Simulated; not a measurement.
# HfO2: Mo on a Hf site

Aim: put Mo on a Hf site into a supercell of HfO2 (P2_12_12 host), relax it, and see where its spin, its levels and any extra charge sit.

Program: an electronic-structure code. Level of theory: DFT PBE, scalar-relativistic, plane waves, PAW. These are calculated values, not measurements.

## Step 1: The structure to begin with

It takes space group P2_12_12 (No. 18, orthorhombic). Conventional cell: a = 5.080 Å, b = 5.165 Å, c = 4.891 Å, α = 90.00°, β = 90.00°, γ = 90.00°. Hf (site symmetry 1) has 7 O at 1.99 to 2.25 Å in its first shell of neighbours. O (site symmetry 2) has 4 Hf at 2.16 to 2.18 Å in its first shell of neighbours. O (site symmetry 2) has 4 Hf at 2.13 to 2.15 Å in its first shell of neighbours. Around O (site symmetry 1) lie 3 Hf at 1.99 to 2.25 Å.

As a file:

```cif
data_structure
_symmetry_space_group_name_H-M 'P 1'
_symmetry_Int_Tables_number 1
_cell_length_a 8.7411
_cell_length_b 8.7411
_cell_length_c 8.7411
_cell_angle_alpha 108.930
_cell_angle_beta 107.562
_cell_angle_gamma 111.953
_cell_volume 513.33
loop_
_atom_site_label
_atom_site_type_symbol
_atom_site_fract_x
_atom_site_fract_y
_atom_site_fract_z
_atom_site_occupancy
Hf1 Hf 0.00487 0.00267 0.27960 1
Hf2 Hf 0.50487 0.50267 0.27960 1
Hf3 Hf 0.50487 0.00267 0.77960 1
Hf4 Hf 0.00487 0.50267 0.77960 1
Hf5 Hf 0.74513 0.02474 0.49780 1
Hf6 Hf 0.24513 0.52474 0.49780 1
Hf7 Hf 0.24513 0.02474 0.99781 1
Hf8 Hf 0.74513 0.52474 0.99781 1
Hf9 Hf 0.72307 0.22526 0.22040 1
Hf10 Hf 0.22307 0.72526 0.22040 1
Hf11 Hf 0.22307 0.22526 0.72040 1
Hf12 Hf 0.72307 0.72526 0.72040 1
Hf13 Hf 0.02693 0.24733 0.00219 1
Hf14 Hf 0.52693 0.74733 0.00219 1
Hf15 Hf 0.52693 0.24733 0.50219 1
Hf16 Hf 0.02693 0.74733 0.50219 1
O1 O 0.96219 0.46219 0.00000 1
O2 O 0.46219 0.96219 0.00000 1
O3 O 0.46219 0.46219 0.50000 1
O4 O 0.96219 0.96219 0.50000 1
O5 O 0.28781 0.28781 0.00000 1
O6 O 0.78781 0.78781 0.00000 1
O7 O 0.78781 0.28781 0.50000 1
O8 O 0.28781 0.78781 0.50000 1
O9 O 0.75547 0.00547 0.25000 1
O10 O 0.25547 0.50547 0.25000 1
O11 O 0.25547 0.00547 0.75000 1
O12 O 0.75547 0.50547 0.75000 1
O13 O 0.49453 0.24453 0.25000 1
O14 O 0.99453 0.74453 0.25000 1
O15 O 0.99453 0.24453 0.75000 1
O16 O 0.49453 0.74453 0.75000 1
O17 O 0.27956 0.10433 0.48842 1
O18 O 0.77956 0.60433 0.48842 1
O19 O 0.77956 0.10433 0.98842 1
O20 O 0.27956 0.60433 0.98842 1
O21 O 0.97044 0.45886 0.32477 1
O22 O 0.47044 0.95886 0.32477 1
O23 O 0.47044 0.45886 0.82477 1
O24 O 0.97044 0.95886 0.82477 1
O25 O 0.61591 0.29114 0.01158 1
O26 O 0.11591 0.79114 0.01158 1
O27 O 0.11591 0.29114 0.51158 1
O28 O 0.61591 0.79114 0.51158 1
O29 O 0.13409 0.14567 0.17523 1
O30 O 0.63409 0.64567 0.17523 1
O31 O 0.63409 0.14567 0.67523 1
O32 O 0.13409 0.64567 0.67523 1
```

The runs take a perfect supercell of 48 atoms; the defect goes to fractional position (0.005, 0.003, 0.280).

## Step 2: The perfect supercell

Contents of input.yaml:

```yaml
crystal:
  lattice:
    - [-5.080319, 5.164867, 4.890884]
    - [5.080319, -5.164867, 4.890884]
    - [5.080319, 5.164867, -4.890884]
  atoms:
    - { symbol: Hf, position: [0.004866, 0.002671, 0.279604] }
    - { symbol: Hf, position: [0.504866, 0.502671, 0.279604] }
    - { symbol: Hf, position: [0.504866, 0.002671, 0.779604] }
    - { symbol: Hf, position: [0.004866, 0.502671, 0.779604] }
    - { symbol: Hf, position: [0.745134, 0.024739, 0.497805] }
    - { symbol: Hf, position: [0.245134, 0.524739, 0.497805] }
    - { symbol: Hf, position: [0.245134, 0.024739, 0.997805] }
    - { symbol: Hf, position: [0.745134, 0.524739, 0.997805] }
    - { symbol: Hf, position: [0.723066, 0.225261, 0.220396] }
    - { symbol: Hf, position: [0.223066, 0.725261, 0.220396] }
    - { symbol: Hf, position: [0.223066, 0.225261, 0.720396] }
    - { symbol: Hf, position: [0.723066, 0.725261, 0.720396] }
    - { symbol: Hf, position: [0.026934, 0.247329, 0.002195] }
    - { symbol: Hf, position: [0.526934, 0.747329, 0.002195] }
    - { symbol: Hf, position: [0.526934, 0.247329, 0.502195] }
    - { symbol: Hf, position: [0.026934, 0.747329, 0.502195] }
    - { symbol: O, position: [0.962188, 0.462188, 0.0] }
    - { symbol: O, position: [0.462188, 0.962188, 0.0] }
    - { symbol: O, position: [0.462188, 0.462188, 0.5] }
    - { symbol: O, position: [0.962188, 0.962188, 0.5] }
    - { symbol: O, position: [0.287812, 0.287812, 0.0] }
    - { symbol: O, position: [0.787812, 0.787812, 0.0] }
    - { symbol: O, position: [0.787812, 0.287812, 0.5] }
    - { symbol: O, position: [0.287812, 0.787812, 0.5] }
    - { symbol: O, position: [0.755473, 0.005473, 0.25] }
    - { symbol: O, position: [0.255473, 0.505473, 0.25] }
    - { symbol: O, position: [0.255473, 0.005473, 0.75] }
    - { symbol: O, position: [0.755473, 0.505473, 0.75] }
    - { symbol: O, position: [0.494527, 0.244527, 0.25] }
    - { symbol: O, position: [0.994527, 0.744527, 0.25] }
    - { symbol: O, position: [0.994527, 0.244527, 0.75] }
    - { symbol: O, position: [0.494527, 0.744527, 0.75] }
    - { symbol: O, position: [0.279557, 0.104325, 0.488417] }
    - { symbol: O, position: [0.779557, 0.604325, 0.488417] }
    - { symbol: O, position: [0.779557, 0.104325, 0.988417] }
    - { symbol: O, position: [0.279557, 0.604325, 0.988417] }
    - { symbol: O, position: [0.970443, 0.45886, 0.324768] }
    - { symbol: O, position: [0.470443, 0.95886, 0.324768] }
    - { symbol: O, position: [0.470443, 0.45886, 0.824768] }
    - { symbol: O, position: [0.970443, 0.95886, 0.824768] }
    - { symbol: O, position: [0.615908, 0.29114, 0.011583] }
    - { symbol: O, position: [0.115908, 0.79114, 0.011583] }
    - { symbol: O, position: [0.115908, 0.29114, 0.511583] }
    - { symbol: O, position: [0.615908, 0.79114, 0.511583] }
    - { symbol: O, position: [0.134092, 0.145675, 0.175232] }
    - { symbol: O, position: [0.634092, 0.645675, 0.175232] }
    - { symbol: O, position: [0.634092, 0.145675, 0.675232] }
    - { symbol: O, position: [0.134092, 0.645675, 0.675232] }
basis:
  ecutwfc: 420
  fft_grid_basis: typed
kpoints:
  mp_grid: { grid: [2, 2, 2] }
hamiltonian:
  xc: pbe
  pseudopotentials: { kind: paw }
scf:
  occupations: { method: gaussian, width: 0.05 }
output:
  forces: true
  stress: false
  eigenvalues: true
  bader: false
  write_density: true
  volumetric_format: npy
```

On the command line:

```
> dft run input.yaml --threads 4 --pin off --max-ram 10240MiB --backend cpu --events-out ev --progress --plain --runs-dir out
```

Log, shortened:

```text
Warning: the atoms were moved onto the symmetric positions of the space group found under crystal.symmetry.tolerance 1.0e-5 (fractional; no operation is sought that the atoms, as they stand in a round, miss by more than twice it, and no atom is moved by as much as it), and the run uses [...]
Warning: RAYON_NUM_THREADS=4 ignored (pool sized by the plan → 4); use --threads N
[...]
Pseudopotentials: kind: paw
Pseudopotential: Hf, paw, valence charge 26, recommended cutoff 420 eV (normal), Hf.paw
Pseudopotential: O, paw, valence charge 6, recommended cutoff 420 eV (normal), O.paw
Functional definition: PBE
[...]
Crystal: 48 atoms, lattice volume = 513.331 Å³
Basis set: ecut = 420 eV, 10089 PW (Γ), exchange–correlation on 120×120×120 points (8 copies of the dense FFT grid, shifted against one another)
[...]
SCF iter   1: F=—  HF=-269781.994513 eV  |F-HF|=—  |Δ(HF+E_count)|=         —  Δρ=3.89e-3  dr2=3.76e-2  ethr=1.77e-3  ⟨swp⟩=5.0  Hψ=5600  notcnv=0  defer=134
[...]
SCF iter   9: F=-269781.996987 eV  HF=-269781.996987 eV  |F-HF|=7.04e-9  |Δ(HF+E_count)|=   5.51e-8  Δρ=1.66e-6  dr2=1.03e-8  ethr=1.64e-11  ⟨swp⟩=9.6  Hψ=7147  notcnv=0
[...]
SCF converged after 9 iterations
Free energy (F): -269781.996987 eV
[...]
E sigma→0 (E₀):  -269781.996987 eV
Fermi energy:    17.810033 eV
[...]
--- Forces (eV/Å), atoms counted from 1 ---
  atom   1  Hf    -0.06655761    -0.06320016     0.03881562
  atom   2  Hf    -0.06655761    -0.06320016     0.03881562
  atom   3  Hf    -0.06655761    -0.06320016     0.03881562
  atom   4  Hf    -0.06655761    -0.06320016     0.03881562
  atom   5  Hf    -0.06655761     0.06320016    -0.03881562
  atom   6  Hf    -0.06655761     0.06320016    -0.03881562
  atom   7  Hf    -0.06655761     0.06320016    -0.03881562
  atom   8  Hf    -0.06655761     0.06320016    -0.03881562
[...]
--- Band table (eV; the first three rows and the last of 5) ---
[...]
```

Run time: 40 s. Hardware: 4 threads of Arm Neoverse N1, shared host; peak memory 3.6 GiB.

## Step 3: Relaxing the defect cell

Atoms within 3.2 Å of the site are nudged at random by about 0.03 Å, and the nearest get small starting moments, so that symmetry and spin can break.

Edit input.yaml of step 2 so:

```diff
@@ -6,3 +6,3 @@
   atoms:
-    - { symbol: Hf, position: [0.004866, 0.002671, 0.279604] }
+    - { symbol: Mo, position: [0.001153837, 0.0060926864, 0.2841499723], spin: 0.5 }
     - { symbol: Hf, position: [0.504866, 0.502671, 0.279604] }
@@ -16,3 +16,3 @@
     - { symbol: Hf, position: [0.223066, 0.725261, 0.220396] }
-    - { symbol: Hf, position: [0.223066, 0.225261, 0.720396] }
+    - { symbol: Hf, position: [0.2299295666, 0.2222552626, 0.7280292372] }
     - { symbol: Hf, position: [0.723066, 0.725261, 0.720396] }
@@ -25,8 +25,8 @@
     - { symbol: O, position: [0.462188, 0.462188, 0.5] }
-    - { symbol: O, position: [0.962188, 0.962188, 0.5] }
+    - { symbol: O, position: [0.9608274733, 0.9604179001, 0.5021784964], spin: 0.5 }
     - { symbol: O, position: [0.287812, 0.287812, 0.0] }
-    - { symbol: O, position: [0.787812, 0.787812, 0.0] }
+    - { symbol: O, position: [0.7914068609, 0.7861561435, 0.0055319432], spin: 0.5 }
     - { symbol: O, position: [0.787812, 0.287812, 0.5] }
     - { symbol: O, position: [0.287812, 0.787812, 0.5] }
-    - { symbol: O, position: [0.755473, 0.005473, 0.25] }
+    - { symbol: O, position: [0.7536664947, 0.0042077738, 0.2485995156], spin: 0.5 }
     - { symbol: O, position: [0.255473, 0.505473, 0.25] }
@@ -35,6 +35,6 @@
     - { symbol: O, position: [0.494527, 0.244527, 0.25] }
-    - { symbol: O, position: [0.994527, 0.744527, 0.25] }
+    - { symbol: O, position: [0.9953254935, 0.74487866, 0.2445849065], spin: 0.5 }
     - { symbol: O, position: [0.994527, 0.244527, 0.75] }
     - { symbol: O, position: [0.494527, 0.744527, 0.75] }
-    - { symbol: O, position: [0.279557, 0.104325, 0.488417] }
+    - { symbol: O, position: [0.2815943454, 0.102974163, 0.4902180406], spin: 0.5 }
     - { symbol: O, position: [0.779557, 0.604325, 0.488417] }
@@ -47,9 +47,11 @@
     - { symbol: O, position: [0.615908, 0.29114, 0.011583] }
-    - { symbol: O, position: [0.115908, 0.79114, 0.011583] }
-    - { symbol: O, position: [0.115908, 0.29114, 0.511583] }
+    - { symbol: O, position: [0.1166102459, 0.7829779882, 0.013772556] }
+    - { symbol: O, position: [0.1200981545, 0.2916822097, 0.513400738] }
     - { symbol: O, position: [0.615908, 0.79114, 0.511583] }
-    - { symbol: O, position: [0.134092, 0.145675, 0.175232] }
-    - { symbol: O, position: [0.634092, 0.645675, 0.175232] }
+    - { symbol: O, position: [0.1294821647, 0.1401089578, 0.1753123078], spin: 0.5 }
+    - { symbol: O, position: [0.6372244653, 0.6476717681, 0.1776696501] }
     - { symbol: O, position: [0.634092, 0.145675, 0.675232] }
     - { symbol: O, position: [0.134092, 0.645675, 0.675232] }
+magnetization:
+  spin_polarized: true
 basis:
@@ -67,5 +69,10 @@
   stress: false
-  eigenvalues: true
+  eigenvalues: false
   bader: false
-  write_density: true
+  write_density: false
   volumetric_format: npy
+  populations: true
+relax:
+  adjacent_minimum: "off"
+  max_steps: 30
+  f_tol: 0.05
```

On the command line:

```
> dft run input.yaml --threads 4 --pin off --max-ram 10240MiB --backend cpu --events-out ev --progress --plain --runs-dir out
```

Log:

```text
settings of this run that can trade accuracy for cost: output.eigenvalues: false. Do not mix this run's numbers with those of runs without the same settings; the input reference describes each key
Warning: RAYON_NUM_THREADS=4 ignored (pool sized by the plan → 4); use --threads N
Engine: dft, aarch64-unknown-linux-gnu
[... 1 set-up line as earlier in the session ...]
Pseudopotential: Mo, paw, valence charge 14, recommended cutoff 420 eV (normal), Mo.paw
[... 3 set-up lines as earlier in the session ...]
  parameter kappa = 0.804
  parameter beta = 0.06672455060314922
  exchange = pbe_x(kappa = kappa, mu = beta*pi^2/3)
  correlation = pbe_c(beta = beta)
Crystal: 48 atoms, lattice volume = 513.331 Å³
Basis set: ecut = 420 eV, 10089 PW (Γ), exchange–correlation on 120×120×120 points (8 copies of the dense FFT grid, shifted against one another)
Bands: 360, of which v1, the nominal top of the filled ones, is band 298 counted from 1 (297 counted from 0)
Symmetry: 1 space group operations
Space group: P1 (ITA 1), of the structure as read, at distance tolerance 8.0e-5 Å
Magnetic group: BNS 1.1 (UNI 1), of the structure as read, at distance tolerance 8.0e-5 Å
k-points: 8
Non-local potential: Mo, projectors of the file, l = 0: 3, l = 1: 2, l = 2: 2, l = 3: 1
Non-local potential: Hf, projectors of the file, l = 0: 3, l = 1: 2, l = 2: 2, l = 3: 3
Non-local potential: O, projectors of the file, l = 0: 2, l = 1: 2, l = 2: 1
PAW form: soft (Blöchl's): semilocal exchange-correlation on the pseudo side does not see the compensation charge
PAW one-centre angular grid: Mo, 590 points (default); XC on 64 Gauss nodes
PAW one-centre angular grid: Hf, 590 points (default); XC on 64 Gauss nodes
PAW one-centre angular grid: O, 110 points (default); XC on 64 Gauss nodes
Initial density: superposition of atomic densities (chi_scale 0.1, normalization cell, long waves kept (reshape's long-wave potential 0.34 eV rms))
Starting moments: Σ|m| = 3.5 μB on 7 of 48 sites
Initial wavefunctions: pseudopotential atomic-orbital guess
Functional: x = pbe(κ = 0.804, μ = 0.2195149727645171), c = pbe(β = 0.06672455060314922)
SCF iter   1: F=—  HF=-259018.316355 eV  |F-HF|=—  |Δ(HF+E_count)|=         —  Δρ=6.48e-2 (↑6.48e-2 ↓5.36e-2)  dr2=1.72e2  dr2_m=7.53e-1  M=0.160 μB ∫|m|=1.203 μB  β_m=0.30  ethr=3.10e-3  ⟨swp⟩=5.0  Hψ=17316  notcnv=0  defer=390
Mixer restart at iter 1: flushing history
preconditioner: auto → Kerker (q_TF=auto, 2.797 Å⁻¹)  [metal: Δε(μ)=0.007 eV  Ē_g=18.990 eV  σ=0.050 eV  W_gap=0.07  n_scr=192 (ndim 8)  ℏωp=38.9 eV  f_vac=0.000  D(μ)=11.11/eV (n_scr^D=70)]
spin=Collinear: Kerker preconditioning applied to the charge; magnetization (m = ρ↑ − ρ↓) channel mixes plain (no charge-response kernel on spin).
SCF iter   2: F=—  HF=-259012.848650 eV  |F-HF|=—  |Δ(HF+E_count)|=    5.47e0  Δρ=4.30e-2 (↑4.30e-2 ↓3.66e-2)  dr2=8.62e1  dr2_m=5.01e-1  M=0.343 μB ∫|m|=0.825 μB  β_m=0.56  ethr=3.10e-3  ⟨swp⟩=2.0  Hψ=10591  notcnv=0  defer=863
SCF iter   3: F=—  HF=-259008.161979 eV  |F-HF|=—  |Δ(HF+E_count)|=    4.69e0  Δρ=1.77e-2 (↑1.67e-2 ↓1.77e-2)  dr2=6.62e0  dr2_m=3.62e-1  M=0.000 μB ∫|m|=1.142 μB  β_m=0.54  ethr=3.10e-3  ⟨swp⟩=4.6  Hψ=14587  notcnv=0  defer=870
SCF iter   4: F=—  HF=-259009.315241 eV  |F-HF|=—  |Δ(HF+E_count)|=    1.15e0  Δρ=1.14e-2 (↑9.99e-3 ↓1.14e-2)  dr2=2.17e0  dr2_m=1.61e-1  M=0.000 μB ∫|m|=1.246 μB  β_m=0.77  ethr=1.11e-3  ⟨swp⟩=3.2  Hψ=11450  notcnv=0  defer=891
SCF iter   5: F=—  HF=-259010.265755 eV  |F-HF|=—  |Δ(HF+E_count)|=   9.51e-1  Δρ=3.33e-3 (↑3.11e-3 ↓3.33e-3)  dr2=3.68e-1  dr2_m=6.08e-3  M=0.000 μB ∫|m|=1.311 μB  β_m=0.76  ethr=3.65e-4  ⟨swp⟩=4.4  Hψ=11076  notcnv=0  defer=897
SCF iter   6: F=—  HF=-259010.170760 eV  |F-HF|=—  |Δ(HF+E_count)|=   9.50e-2  Δρ=1.98e-3 (↑1.83e-3 ↓1.98e-3)  dr2=1.53e-1  dr2_m=2.73e-3  M=0.000 μB ∫|m|=1.313 μB  β_m=0.88  ethr=6.18e-5  ⟨swp⟩=2.1  Hψ=11161  notcnv=0  defer=904
[... 119 lines left out ...]
    - { symbol: O, position: [0.46108978889497154, 0.4607100692687406, 0.5013311957313418] }
    - { symbol: O, position: [0.960587436242301, 0.9599742785178387, 0.49845757186096595] }
    - { symbol: O, position: [0.2895727966674294, 0.28892855400516193, 0.002071565507397199] }
    - { symbol: O, position: [0.7962804826747529, 0.7957562757928487, 0.007647587000213991] }
    - { symbol: O, position: [0.7890215292138172, 0.28924816083843796, 0.49969240500902584] }
    - { symbol: O, position: [0.28985801467498906, 0.7888152904050038, 0.4996073040637419] }
    - { symbol: O, position: [0.7547387271215968, 0.002738158995132356, 0.25006495990305294] }
    - { symbol: O, position: [0.255129177018559, 0.5044384187658482, 0.2509653566872537] }
    - { symbol: O, position: [0.2533512534447486, 0.002917847929625489, 0.7504907436947552] }
    - { symbol: O, position: [0.7536333462928644, 0.5045460620721535, 0.751154419169106] }
    - { symbol: O, position: [0.497326479508134, 0.24674819908245793, 0.25117092616328374] }
    - { symbol: O, position: [0.9966157380705244, 0.7489241147290485, 0.25039769098170345] }
    - { symbol: O, position: [0.9955274786521071, 0.24500394392515365, 0.7500923102089614] }
    - { symbol: O, position: [0.49695940542607275, 0.745354804621677, 0.7510334571271255] }
    - { symbol: O, position: [0.2762516341987122, 0.10182741103314294, 0.4889677198491579] }
    - { symbol: O, position: [0.7822723983378292, 0.6052481637125013, 0.49459148280962967] }
    - { symbol: O, position: [0.7777384616676277, 0.10167116673542384, 0.9883612007895434] }
    - { symbol: O, position: [0.2807665002569532, 0.6025092581547044, 0.9916520453149017] }
    - { symbol: O, position: [0.9699685635376072, 0.46152400418153644, 0.3221000190358414] }
    - { symbol: O, position: [0.46907176637404324, 0.961302964955733, 0.3224175781817006] }
    - { symbol: O, position: [0.4695011140730243, 0.46094709558035746, 0.8232004577664218] }
    - { symbol: O, position: [0.9709538705784144, 0.9626689965336146, 0.8222990771963828] }
    - { symbol: O, position: [0.612463016480345, 0.2885385175613754, 0.008384479134753292] }
    - { symbol: O, position: [0.11011155636167497, 0.7825198697695424, 0.0012129658410124922] }
    - { symbol: O, position: [0.10963641018156878, 0.28232695624135995, 0.5027296756785525] }
    - { symbol: O, position: [0.6136186230869102, 0.7895616279926116, 0.5105021078360664] }
    - { symbol: O, position: [0.13361682269390965, 0.13978275482703043, 0.1743641775888218] }
    - { symbol: O, position: [0.6366278153574485, 0.6441577587630783, 0.17630443821066416] }
    - { symbol: O, position: [0.6350051128476, 0.14597015174359365, 0.6747472001880022] }
    - { symbol: O, position: [0.13893996492124266, 0.641567627839633, 0.6737416460465153] }
--- Löwdin populations: 48 sites ---
  site symbol       q [e]    m [muB]
     0     Mo     12.6073     1.6846
     1     Hf     24.5976     0.0015
     2     Hf     24.5967     0.0015
     3     Hf     24.5985     0.0024
     4     Hf     24.5960     0.0081
     5     Hf     24.5895     0.0071
     6     Hf     24.5933     0.0108
     7     Hf     24.5953     0.0054
     8     Hf     24.5925     0.0099
     9     Hf     24.5915     0.0099
    10     Hf     24.5999     0.0152
    11     Hf     24.5958     0.0065
    12     Hf     24.5942     0.0110
    13     Hf     24.5973     0.0061
    14     Hf     24.5892     0.0081
    15     Hf     24.5959     0.0095
    16      O      6.6620     0.0012
    17      O      6.6619     0.0012
    18      O      6.6594     0.0004
    19      O      6.6476     0.0102
    20      O      6.6582    -0.0003
    21      O      6.6568     0.0037
    22      O      6.6616     0.0015
    23      O      6.6608     0.0012
    24      O      6.6138     0.0153
    25      O      6.6193     0.0007
    26      O      6.6211     0.0009
    27      O      6.6187    -0.0002
    28      O      6.6189     0.0007
    29      O      6.6128     0.0111
    30      O      6.6226     0.0010
    31      O      6.6191    -0.0002
    32      O      6.6650     0.0168
    33      O      6.6723     0.0011
    34      O      6.6616     0.0018
    35      O      6.6737     0.0003
    36      O      6.6719     0.0007
    37      O      6.6716     0.0005
    38      O      6.6721     0.0018
    39      O      6.6653     0.0032
    40      O      6.6745     0.0002
    41      O      6.6594     0.0047
    42      O      6.6664     0.0111
    43      O      6.6719     0.0010
    44      O      6.6778     0.0765
    45      O      6.6644     0.0019
    46      O      6.6706     0.0003
    47      O      6.6707     0.0003
  spilling = 0.002593 (of n_electrons = 596.000000)
settings of this run that can trade accuracy for cost: output.eigenvalues: false. Do not mix this run's numbers with those of runs without the same settings; the input reference describes each key
```

Wall time 15 min (4 threads of Arm Neoverse N1, shared host); peak memory 5.5 GiB.

| step | energy from step 1 (eV) | largest force component (eV/Å) |
| --- | --- | --- |
| 1 | 0.000 | 1.807 |
| 2 | -0.278 | 0.650 |
| 3 | -0.391 | 0.290 |
| 4 | -0.405 | 0.066 |
| 5 | -0.406 | 0.010 |

[end of part 1 of 4]
